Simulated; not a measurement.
# Ta: pulling the crystal apart, part 2 of 3

Aim: for Ta, open the crystal across a (1 1 1) plane.

DFT PBEsol, scalar-relativistic, plane waves, PAW. Earlier steps stand in the parts before.

## Step 8: d = 0.50 Å

input.yaml reads:

```yaml
crystal:
  lattice:
    - [2.11, -2.11, 0.0]
    - [2.11, 0.0, -2.11]
    - [8.7286751346, 8.7286751346, 8.7286751346]
  atoms:
    - { symbol: Ta, position: [0.6666666667, 0.6666666667, 0.0805612141] }
    - { symbol: Ta, position: [0.0, 0.0, 0.8863345102] }
    - { symbol: Ta, position: [0.3333333333, 0.3333333333, 0.2417158733] }
    - { symbol: Ta, position: [0.6666666667, 0.6666666667, 0.5640251918] }
    - { symbol: Ta, position: [0.0, 0.0, 0.4028705326] }
    - { symbol: Ta, position: [0.3333333333, 0.3333333333, 0.725179851] }
basis:
  ecutwfc: 420
kpoints:
  mp_grid: { grid: [18, 18, 4] }
hamiltonian:
  xc: pbesol
scf:
  occupations: { method: gaussian, width: 0.15 }
output:
  forces: true
  stress: true
  eigenvalues: true
  write_density: true
  write_potential: true
  elf: true
  volumetric_format: npy
```

The run is started by

```bash
> dft run input.yaml --threads 2 --pin off --max-ram 5120MiB --backend cpu --events-out ev --progress --plain --runs-dir out
```

Log:

```text
Warning: RAYON_NUM_THREADS=2 ignored (pool sized by the plan → 2); use --threads N
Engine: dft, x86_64-unknown-linux-gnu
Pseudopotentials: kind: paw
Pseudopotential: Ta, paw, valence charge 13, recommended cutoff 420 eV (normal), Ta.paw
Functional definition: PBEsol
  exchange = pbesol_x
  correlation = pbesol_c
Crystal: 6 atoms, lattice volume = 116.583 Å³
Basis set: ecut = 420 eV, 2211 PW (Γ), exchange–correlation on 40×40×216 points (8 copies of the dense FFT grid, shifted against one another)
Bands: 47, of which v1, the nominal top of the filled ones, is band 39 counted from 1 (38 counted from 0)
Symmetry: 12 space group operations
Space group: P-3m1 (ITA 164), of the structure as read, at distance tolerance 4.9e-5 Å
k-points: 138 of 1296
Non-local potential: Ta, projectors of the file, l = 0: 3, l = 1: 2, l = 2: 2, l = 3: 1
PAW form: soft (Blöchl's): semilocal exchange-correlation on the pseudo side does not see the compensation charge
PAW frozen core: Ta, regenerated for the run's functional, and the local potential with it (the file was generated under x = pbe(κ = 0.804, μ = 0.2195149727645171), c = pbe(β = 0.06672455060314922))
PAW one-centre angular grid: Ta, 590 points (default); XC on 64 Gauss nodes
Initial density: superposition of atomic densities (neutral atoms: chi_scale 0, normalization atom), corrected by the library's trained network
Initial wavefunctions: pseudopotential atomic-orbital guess
Functional: x = pbesol(κ = 0.804, μ = 0.12345679012345678), c = pbesol(β = 0.046)
SCF iter   1: F=—  HF=-58836.826239 eV  |F-HF|=—  |Δ(HF+E_count)|=         —  Δρ=4.90e-3  dr2=3.90e-1  ethr=1.77e-3  ⟨swp⟩=5.2  Hψ=24852  notcnv=0
preconditioner: auto → Kerker (q_TF=auto, 2.552 Å⁻¹)  [metal: Δε(μ)=0.003 eV  Ē_g=3.607 eV  σ=0.150 eV  W_gap=0.01  n_scr=30 (ndim 8)  ℏωp=18.8 eV  f_vac=0.000  D(μ)=8.00/eV (n_scr^D=94)]
SCF iter   2: F=—  HF=-58836.818553 eV  |F-HF|=—  |Δ(HF+E_count)|=   7.69e-3  Δρ=2.55e-3  dr2=7.08e-2  ethr=5.00e-4  ⟨swp⟩=1.0  Hψ=7590  notcnv=0
SCF iter   3: F=—  HF=-58836.816470 eV  |F-HF|=—  |Δ(HF+E_count)|=   2.08e-3  Δρ=4.30e-4  dr2=3.31e-4  ethr=9.08e-5  ⟨swp⟩=1.0  Hψ=6428  notcnv=0
SCF iter   4: F=—  HF=-58836.816409 eV  |F-HF|=—  |Δ(HF+E_count)|=   6.12e-5  Δρ=6.34e-5  dr2=1.48e-5  ethr=4.24e-7  ⟨swp⟩=2.0  Hψ=8405  notcnv=0
SCF iter   5: F=—  HF=-58836.816407 eV  |F-HF|=—  |Δ(HF+E_count)|=   1.74e-6  Δρ=1.07e-5  dr2=2.25e-7  ethr=1.89e-8  ⟨swp⟩=1.7  Hψ=6733  notcnv=0
SCF iter   6: F=-58836.816407 eV  HF=-58836.816407 eV  |F-HF|=5.47e-9  |Δ(HF+E_count)|=   1.41e-8  Δρ=2.74e-6  dr2=1.11e-8  ethr=1.28e-10  ⟨swp⟩=14.3  Hψ=43867  notcnv=0
SCF 1 converged in 6 iterations: F = -58836.816407 eV  dr2 = 1.11e-8
SCF converged after 6 iterations
Free energy (F): -58836.816407 eV
Harris-Foulkes:  -58836.816407 eV  (|F-HF|=5.47e-9)
Internal energy: -58836.725932 eV  (E = F + TS)
E sigma→0 (E₀):  -58836.771169 eV
Entropy (-TS):   -0.090475 eV (-15.079 meV/atom)
Fermi energy:    17.289965 eV
--- Per-component energies (eV) ---
  E_band       = -757.363204
  E_kinetic    = 2182.821121
  E_local      = -3748.702823  (includes V_loc(G=0)·N_el)
  E_nonlocal   = 99.958592
  E_hartree    = 1305.384917
  E_xc         = -1296.118011
  E_vxc        = -1215.247549  (∫ρ·V_xc dr)
  E_paw        = -49632.321880  (= ΣΔE_a)
  E_vpaw       = -686.963722  (= ΣTr[D̂ρ^β])
  E_aug_tail   = 0.000935  (compensation charges beyond the density's cutoff)
  E_ewald      = -7749.030662
  E_core_change = 1.281879  (= ΣΔE_core)
  E_smearing   = -0.090475  (= −TS)
  E_closure    = 0.000000  (closes the sum)
  Σ components = -58836.816407   (vs F -58836.816407, Δ=0.00e0)
--- Forces (eV/Å), atoms counted from 1 ---
  atom   1  Ta    -0.76778364    -0.76778364    -0.76778364
  atom   2  Ta     0.76778364     0.76778364     0.76778364
  atom   3  Ta     0.04607475     0.04607475     0.04607475
  atom   4  Ta    -0.00406837    -0.00406837    -0.00406837
  atom   5  Ta     0.00406837     0.00406837     0.00406837
  atom   6  Ta    -0.04607475    -0.04607475    -0.04607475
  max |Σ_I F_I| component: 2.22e-16 eV/Å
--- Stress (GPa, compression-positive) ---
       -9.553128      -0.716114      -0.716114
       -0.716114      -9.553128      -0.716114
       -0.716114      -0.716114      -9.553128
  P = ⅓ Tr σ = -9.5531 GPa (-95.531 kbar)
--- Band table (eV; the first three rows and the last of 138) ---
  k-point 0: bands = ["-50.4192", "-50.4125", "-50.2756", "-50.2652", "-50.2313", "-50.1973", "-17.2993", "-17.1614", "-17.0405", "-16.7339", "-16.5577", "-16.4914", "-16.4914", "-16.4809", "-16.4809", "-16.3984", "-16.3984", "-16.3722", "-16.3722", "-16.3424", "-16.3315", "-16.3315", "-16.2890", "-16.2890", "9.2675", "10.1184", "10.4079", "12.0467", "12.1618", "12.6615", "15.9703", "16.7893", "16.8057", "17.0929", "17.5301", "17.5301", "17.5461", "17.7754", "17.7754", "17.7882", "17.7944", "17.7944", "17.9678", "17.9678", "18.0629", "18.0629", "18.1690"]
  k-point 1: bands = ["-50.4192", "-50.4125", "-50.2756", "-50.2653", "-50.2313", "-50.1973", "-17.2883", "-17.1957", "-17.0003", "-16.7664", "-16.5377", "-16.4913", "-16.4913", "-16.4810", "-16.4810", "-16.3981", "-16.3981", "-16.3727", "-16.3727", "-16.3469", "-16.3313", "-16.3313", "-16.2890", "-16.2890", "9.3196", "9.8606", "10.7393", "11.7123", "12.3888", "12.6375", "15.9575", "16.7405", "16.8981", "17.1857", "17.5150", "17.5415", "17.5415", "17.6908", "17.7421", "17.7421", "17.8002", "17.8002", "18.0054", "18.0054", "18.0396", "18.0396", "18.1693"]
  k-point 2: bands = ["-50.4192", "-50.4125", "-50.2755", "-50.2653", "-50.2312", "-50.1973", "-17.2673", "-17.2325", "-16.9609", "-16.8022", "-16.5204", "-16.4912", "-16.4912", "-16.4812", "-16.4812", "-16.3977", "-16.3977", "-16.3731", "-16.3731", "-16.3519", "-16.3311", "-16.3311", "-16.2890", "-16.2890", "9.4073", "9.6694", "11.1150", "11.3506", "12.5489", "12.5612", "15.9466", "16.7018", "17.0082", "17.3161", "17.4577", "17.5524", "17.5561", "17.5561", "17.7063", "17.7063", "17.8174", "17.8174", "17.9887", "17.9887", "18.0699", "18.0699", "18.1581"]
  k-point 137: bands = ["-50.3474", "-50.3474", "-50.1941", "-50.1941", "-50.1613", "-50.1613", "-17.0946", "-17.0902", "-17.0769", "-17.0769", "-17.0608", "-17.0608", "-16.9798", "-16.9493", "-16.9493", "-16.8812", "-16.8812", "-16.8779", "-16.7079", "-16.7079", "-16.5861", "-16.5610", "-16.5332", "-16.5332", "14.6651", "14.6830", "14.6830", "14.8818", "14.8842", "14.8842", "15.2000", "15.2149", "15.2149", "15.4302", "15.4302", "15.9127", "16.6749", "16.7293", "16.7293", "16.8165", "16.8284", "16.8284", "18.5388", "19.5373", "19.5373", "19.5726", "19.5726"]
```

It took 11 s on 2 threads of Intel Xeon 6975P-C (Granite Rapids), shared host; peak memory 0.78 GiB.

Density in a lattice plane of the grid's cell (edges 2.98 and 15.12 Å, at 0.333 of the third edge), which holds Ta.

Values in e/Å³, 12 rows by 6 columns:
```
0.40 0.23 0.20 0.23 0.40 0.68
0.28 0.26 0.27 0.26 0.28 0.31
0.46 3.14 4.55 3.15 0.46 0.26
0.26 0.63 1.24 0.63 0.26 0.23
0.51 0.29 0.26 0.29 0.52 0.88
0.25 0.19 0.18 0.19 0.25 0.29
0.56 0.27 0.23 0.27 0.56 1.07
0.24 0.27 0.30 0.27 0.24 0.24
0.61 3.92 3.44 3.93 0.61 0.27
0.24 0.32 0.43 0.32 0.24 0.22
0.63 0.30 0.26 0.30 0.63 1.17
0.15 0.13 0.13 0.13 0.15 0.17
```
Columns run along the first of these edges and rows up along the second, over one cell in 6 and 12 even steps from the bottom left corner. Atoms in the plane (fractional): Ta at (0.33, 0.24), Ta at (0.33, 0.73).

ELF in the same plane.

Values, 12 rows by 6 columns:
```
0.19 0.29 0.51 0.29 0.19 0.32
0.21 0.48 0.61 0.48 0.21 0.15
0.20 0.70 0.51 0.70 0.20 0.33
0.25 0.27 0.48 0.27 0.25 0.46
0.22 0.37 0.63 0.37 0.22 0.34
0.29 0.43 0.53 0.43 0.29 0.25
0.24 0.27 0.49 0.27 0.24 0.45
0.31 0.42 0.45 0.42 0.31 0.25
0.26 0.67 0.04 0.67 0.26 0.30
0.34 0.24 0.26 0.24 0.34 0.42
0.28 0.34 0.59 0.34 0.29 0.48
0.31 0.41 0.49 0.41 0.31 0.28
```
Columns run along the first of these edges and rows up along the second, over one cell in 6 and 12 even steps from the bottom left corner. Atoms in the plane (fractional): Ta at (0.33, 0.24), Ta at (0.33, 0.73).

Both are smooth fields of the valence electrons: close to the nuclei they are not physical.

Maxima of ELF outside the ion cores: 0.70 between the atoms, 1.8 Å from Ta.

## Step 9: Point d = 2.00 Å

input.yaml reads:

```yaml
crystal:
  lattice:
    - [2.11, -2.11, 0.0]
    - [2.11, 0.0, -2.11]
    - [9.5947005384, 9.5947005384, 9.5947005384]
  atoms:
    - { symbol: Ta, position: [0.6666666667, 0.6666666667, 0.073289694] }
    - { symbol: Ta, position: [0.0, 0.0, 0.8063332429] }
    - { symbol: Ta, position: [0.3333333333, 0.3333333333, 0.2198984038] }
    - { symbol: Ta, position: [0.6666666667, 0.6666666667, 0.5131158234] }
    - { symbol: Ta, position: [0.0, 0.0, 0.3665071136] }
    - { symbol: Ta, position: [0.3333333333, 0.3333333333, 0.6597245331] }
basis:
  ecutwfc: 420
kpoints:
  mp_grid: { grid: [18, 18, 4] }
hamiltonian:
  xc: pbesol
scf:
  occupations: { method: gaussian, width: 0.15 }
output:
  forces: true
  stress: true
  eigenvalues: true
```

The run is started by

```bash
> dft run input.yaml --threads 2 --pin off --max-ram 5120MiB --backend cpu --events-out ev --progress --plain --runs-dir out
```

Log, cut to the lines that bear on the results:

```text
Warning: RAYON_NUM_THREADS=2 ignored (pool sized by the plan → 2); use --threads N
[...]
[... 3 set-up lines as earlier in the session ...]
[...]
Crystal: 6 atoms, lattice volume = 128.150 Å³
Basis set: ecut = 420 eV, 2431 PW (Γ), exchange–correlation on 40×40×240 points (8 copies of the dense FFT grid, shifted against one another)
[...]
  atom   3  Ta    -0.00860390    -0.00860390    -0.00860390
  atom   4  Ta     0.01367260     0.01367260     0.01367260
  atom   5  Ta    -0.01367260    -0.01367260    -0.01367260
  atom   6  Ta     0.00860390     0.00860390     0.00860390
[...]
--- Stress (GPa, compression-positive) ---
       -9.344145       0.998576       0.998576
        0.998576      -9.344145       0.998576
        0.998576       0.998576      -9.344145
  P = ⅓ Tr σ = -9.3441 GPa (-93.441 kbar)
--- Band table (eV; the first three rows and the last of 138) ---
[...]
```

Run time: 10 s. Hardware: 2 threads of Intel Xeon 6975P-C (Granite Rapids), shared host; peak memory 0.84 GiB.

## Step 10: Changed: occupations.method methfessel_paxton, dr2_threshold 1.0e-08

input.yaml: that of step 9 with these lines changed.

```diff
@@ -19,6 +19,7 @@
 scf:
-  occupations: { method: gaussian, width: 0.15 }
+  occupations: { method: methfessel_paxton, width: 0.15 }
+  convergence: { dr2_threshold: 1.0e-08 }
 output:
   forces: true
+  eigenvalues: true
   stress: true
-  eigenvalues: true
```

The run is started by

```bash
> dft run input.yaml --threads 2 --pin off --max-ram 5120MiB --backend cpu --events-out ev --progress --plain --runs-dir out
```

Log, cut to the lines that bear on the results:

```text
Warning: output.stress: scf.convergence.dr2_threshold = 1e-8 eV is looser than the 6e-10 eV advised for a printed stress (1e-10 eV for each atom of the cell: 6). What an SCF threshold leaves in a stress goes as its square root, and in the free energy as the threshold itself, and one [...]
Warning: RAYON_NUM_THREADS=2 ignored (pool sized by the plan → 2); use --threads N
[...]
[... 3 set-up lines as earlier in the session ...]
[...]
Crystal: 6 atoms, lattice volume = 128.150 Å³
[...]
Fermi energy:    15.396729 eV
[...]
--- Forces (eV/Å), atoms counted from 1 ---
  atom   1  Ta    -0.11220068    -0.11220068    -0.11220068
  atom   2  Ta     0.11220068     0.11220068     0.11220068
  atom   3  Ta    -0.00508824    -0.00508824    -0.00508824
  atom   4  Ta     0.01149220     0.01149220     0.01149220
  atom   5  Ta    -0.01149220    -0.01149220    -0.01149220
  atom   6  Ta     0.00508824     0.00508824     0.00508824
[...]
--- Stress (GPa, compression-positive) ---
       -9.410325       0.958782       0.958782
        0.958782      -9.410325       0.958782
        0.958782       0.958782      -9.410325
  P = ⅓ Tr σ = -9.4103 GPa (-94.103 kbar)
--- Band table (eV; the first three rows and the last of 138) ---
[...]
```

It took 11 s on 2 threads of Intel Xeon 6975P-C (Granite Rapids), shared host; peak memory 0.84 GiB.

| run | ending | energy change | pressure (GPa) | gap (eV) | force (eV/Å) | cycles | time |
| --- | --- | --- | --- | --- | --- | --- | --- |
| step 9 | converged | 0 | -9.3 | 0.00 | 0.19 | 8 | 10 s |
| variant | converged | +0.1 meV/atom (σ→0) | -9.4 | 0.00 | 0.19 | 8 | 11 s |

Changing the smearing and convergence setting hardly moves the energy: +0.1 meV/atom.

## Step 11: d = 6.00 Å

input.yaml reads:

```yaml
crystal:
  lattice:
    - [2.11, -2.11, 0.0]
    - [2.11, 0.0, -2.11]
    - [11.9041016151, 11.9041016151, 11.9041016151]
  atoms:
    - { symbol: Ta, position: [0.6666666667, 0.6666666667, 0.0590714604] }
    - { symbol: Ta, position: [0.0, 0.0, 0.6499042305] }
    - { symbol: Ta, position: [0.3333333333, 0.3333333333, 0.1772380144] }
    - { symbol: Ta, position: [0.6666666667, 0.6666666667, 0.4135711224] }
    - { symbol: Ta, position: [0.0, 0.0, 0.2954045684] }
    - { symbol: Ta, position: [0.3333333333, 0.3333333333, 0.5317376765] }
basis:
  ecutwfc: 420
kpoints:
  mp_grid: { grid: [18, 18, 4] }
hamiltonian:
  xc: pbesol
scf:
  occupations: { method: gaussian, width: 0.15 }
output:
  forces: true
  stress: true
  eigenvalues: true
```

The run is started by

```bash
> dft run input.yaml --threads 2 --pin off --max-ram 5120MiB --backend cpu --events-out ev --progress --plain --runs-dir out
```

Log, cut to the lines that bear on the results:

```text
[...]
SCF converged after 8 iterations
Free energy (F): -58834.789164 eV
[...]
E sigma→0 (E₀):  -58834.733641 eV
Entropy (-TS):   -0.111046 eV (-18.508 meV/atom)
Fermi energy:    11.537279 eV
[...]
--- Forces (eV/Å), atoms counted from 1 ---
  atom   1  Ta     0.24807393     0.24807393     0.24807393
  atom   2  Ta    -0.24807393    -0.24807393    -0.24807393
  atom   3  Ta    -0.07344359    -0.07344359    -0.07344359
  atom   4  Ta     0.00819097     0.00819097     0.00819097
  atom   5  Ta    -0.00819097    -0.00819097    -0.00819097
  atom   6  Ta     0.07344359     0.07344359     0.07344359
[...]
--- Stress (GPa, compression-positive) ---
       -7.097081       1.390288       1.390288
        1.390288      -7.097081       1.390288
        1.390288       1.390288      -7.097081
  P = ⅓ Tr σ = -7.0971 GPa (-70.971 kbar)
--- Band table (eV; the first three rows and the last of 138) ---
[...]
```

It took 15 s on 2 threads of Intel Xeon 6975P-C (Granite Rapids), shared host; peak memory 0.95 GiB.

## Step 12: Point d = -0.30 Å

input.yaml reads:

```yaml
crystal:
  lattice:
    - [2.11, -2.11, 0.0]
    - [2.11, 0.0, -2.11]
    - [8.2667949192, 8.2667949192, 8.2667949192]
  atoms:
    - { symbol: Ta, position: [0.6666666667, 0.6666666667, 0.0850623093] }
    - { symbol: Ta, position: [0.0, 0.0, 0.9358555614] }
    - { symbol: Ta, position: [0.3333333333, 0.3333333333, 0.2552209597] }
    - { symbol: Ta, position: [0.6666666667, 0.6666666667, 0.5955382606] }
    - { symbol: Ta, position: [0.0, 0.0, 0.4253796102] }
    - { symbol: Ta, position: [0.3333333333, 0.3333333333, 0.765696911] }
basis:
  ecutwfc: 420
kpoints:
  mp_grid: { grid: [18, 18, 4] }
hamiltonian:
  xc: pbesol
scf:
  occupations: { method: gaussian, width: 0.15 }
output:
  forces: true
  stress: true
  eigenvalues: true
```

The run is started by

```bash
> dft run input.yaml --threads 2 --pin off --max-ram 5120MiB --backend cpu --events-out ev --progress --plain --runs-dir out
```

Log, cut to the lines that bear on the results:

```text
[...]
SCF converged after 6 iterations
Free energy (F): -58837.184779 eV
[...]
E sigma→0 (E₀):  -58837.140249 eV
Entropy (-TS):   -0.089059 eV (-14.843 meV/atom)
Fermi energy:    18.396296 eV
[...]
--- Forces (eV/Å), atoms counted from 1 ---
  atom   1  Ta     1.18273119     1.18273119     1.18273119
  atom   2  Ta    -1.18273119    -1.18273119    -1.18273119
  atom   3  Ta    -0.03879049    -0.03879049    -0.03879049
  atom   4  Ta     0.00349554     0.00349554     0.00349554
  atom   5  Ta    -0.00349554    -0.00349554    -0.00349554
  atom   6  Ta     0.03879049     0.03879049     0.03879049
[...]
--- Stress (GPa, compression-positive) ---
       -1.173050       0.538171       0.538171
        0.538171      -1.173050       0.538171
        0.538171       0.538171      -1.173050
  P = ⅓ Tr σ = -1.1731 GPa (-11.731 kbar)
--- Band table (eV; the first three rows and the last of 138) ---
[...]
```

Wall time 7.6 s (2 threads of Intel Xeon 6975P-C (Granite Rapids), shared host); peak memory 0.77 GiB.

## Step 13: At d = 0.25 Å

input.yaml reads:

```yaml
crystal:
  lattice:
    - [2.11, -2.11, 0.0]
    - [2.11, 0.0, -2.11]
    - [8.5843375673, 8.5843375673, 8.5843375673]
  atoms:
    - { symbol: Ta, position: [0.6666666667, 0.6666666667, 0.0819157752] }
    - { symbol: Ta, position: [0.0, 0.0, 0.9012373919] }
    - { symbol: Ta, position: [0.3333333333, 0.3333333333, 0.2457800986] }
    - { symbol: Ta, position: [0.6666666667, 0.6666666667, 0.5735087452] }
    - { symbol: Ta, position: [0.0, 0.0, 0.4096444219] }
    - { symbol: Ta, position: [0.3333333333, 0.3333333333, 0.7373730685] }
basis:
  ecutwfc: 420
kpoints:
  mp_grid: { grid: [18, 18, 4] }
hamiltonian:
  xc: pbesol
scf:
  occupations: { method: gaussian, width: 0.15 }
output:
  forces: true
  stress: true
  eigenvalues: true
```

The run is started by

```bash
> dft run input.yaml --threads 2 --pin off --max-ram 5120MiB --backend cpu --events-out ev --progress --plain --runs-dir out
```

Log, cut to the lines that bear on the results:

```text
[...]
SCF converged after 6 iterations
Free energy (F): -58837.172887 eV
[...]
E sigma→0 (E₀):  -58837.130196 eV
Entropy (-TS):   -0.085381 eV (-14.230 meV/atom)
Fermi energy:    17.620330 eV
[...]
--- Forces (eV/Å), atoms counted from 1 ---
  atom   1  Ta    -0.55447654    -0.55447654    -0.55447654
  atom   2  Ta     0.55447654     0.55447654     0.55447654
  atom   3  Ta     0.03276758     0.03276758     0.03276758
  atom   4  Ta    -0.00578473    -0.00578473    -0.00578473
  atom   5  Ta     0.00578473     0.00578473     0.00578473
  atom   6  Ta    -0.03276758    -0.03276758    -0.03276758
[...]
--- Stress (GPa, compression-positive) ---
       -8.345080      -0.513766      -0.513766
       -0.513766      -8.345080      -0.513766
       -0.513766      -0.513766      -8.345080
  P = ⅓ Tr σ = -8.3451 GPa (-83.451 kbar)
--- Band table (eV; the first three rows and the last of 138) ---
[...]
```

Wall time 8.2 s (2 threads of Intel Xeon 6975P-C (Granite Rapids), shared host); peak memory 0.78 GiB.

## Step 14: Changed: occupations.method tetrahedron_uncorrected, width left out

input.yaml: that of step 13 with these lines changed.

```diff
@@ -19,6 +19,6 @@
 scf:
-  occupations: { method: gaussian, width: 0.15 }
+  occupations: { method: tetrahedron_uncorrected }
 output:
   forces: true
+  eigenvalues: true
   stress: true
-  eigenvalues: true
```

The run is started by

```bash
> dft run input.yaml --threads 2 --pin off --max-ram 5120MiB --backend cpu --events-out ev --progress --plain --runs-dir out
```

Log, cut to the lines that bear on the results:

```text
Warning: RAYON_NUM_THREADS=2 ignored (pool sized by the plan → 2); use --threads N
[...]
[... 3 set-up lines as earlier in the session ...]
[...]
Crystal: 6 atoms, lattice volume = 114.655 Å³
Basis set: ecut = 420 eV, 2173 PW (Γ), exchange–correlation on 40×40×200 points (8 copies of the dense FFT grid, shifted against one another)
[...]
  atom   3  Ta     0.03337559     0.03337559     0.03337559
  atom   4  Ta    -0.00425235    -0.00425235    -0.00425235
  atom   5  Ta     0.00425235     0.00425235     0.00425235
  atom   6  Ta    -0.03337559    -0.03337559    -0.03337559
[...]
--- Stress (GPa, compression-positive) ---
       -8.227487      -0.470101      -0.470101
       -0.470101      -8.227487      -0.470101
       -0.470101      -0.470101      -8.227487
  P = ⅓ Tr σ = -8.2275 GPa (-82.275 kbar)
--- Band table (eV; the first three rows and the last of 138) ---
[...]
```

Wall time 9 s (2 threads of Intel Xeon 6975P-C (Granite Rapids), shared host); peak memory 0.76 GiB.

| run | ending | energy change | pressure (GPa) | gap (eV) | force (eV/Å) | cycles | time |
| --- | --- | --- | --- | --- | --- | --- | --- |
| step 13 | converged | 0 | -8.3 | 0.00 | 0.96 | 6 | 8.2 s |
| variant | converged | +11.0 meV/atom (σ→0) | -8.2 | 0.00 | 0.93 | 7 | 9 s |

Changing the smearing moves the energy by +11.0 meV/atom (σ→0 values), and the largest force goes from 0.96 to 0.93 eV/Å. Cost: 7 SCF cycles against 6.

[end of part 2 of 3]
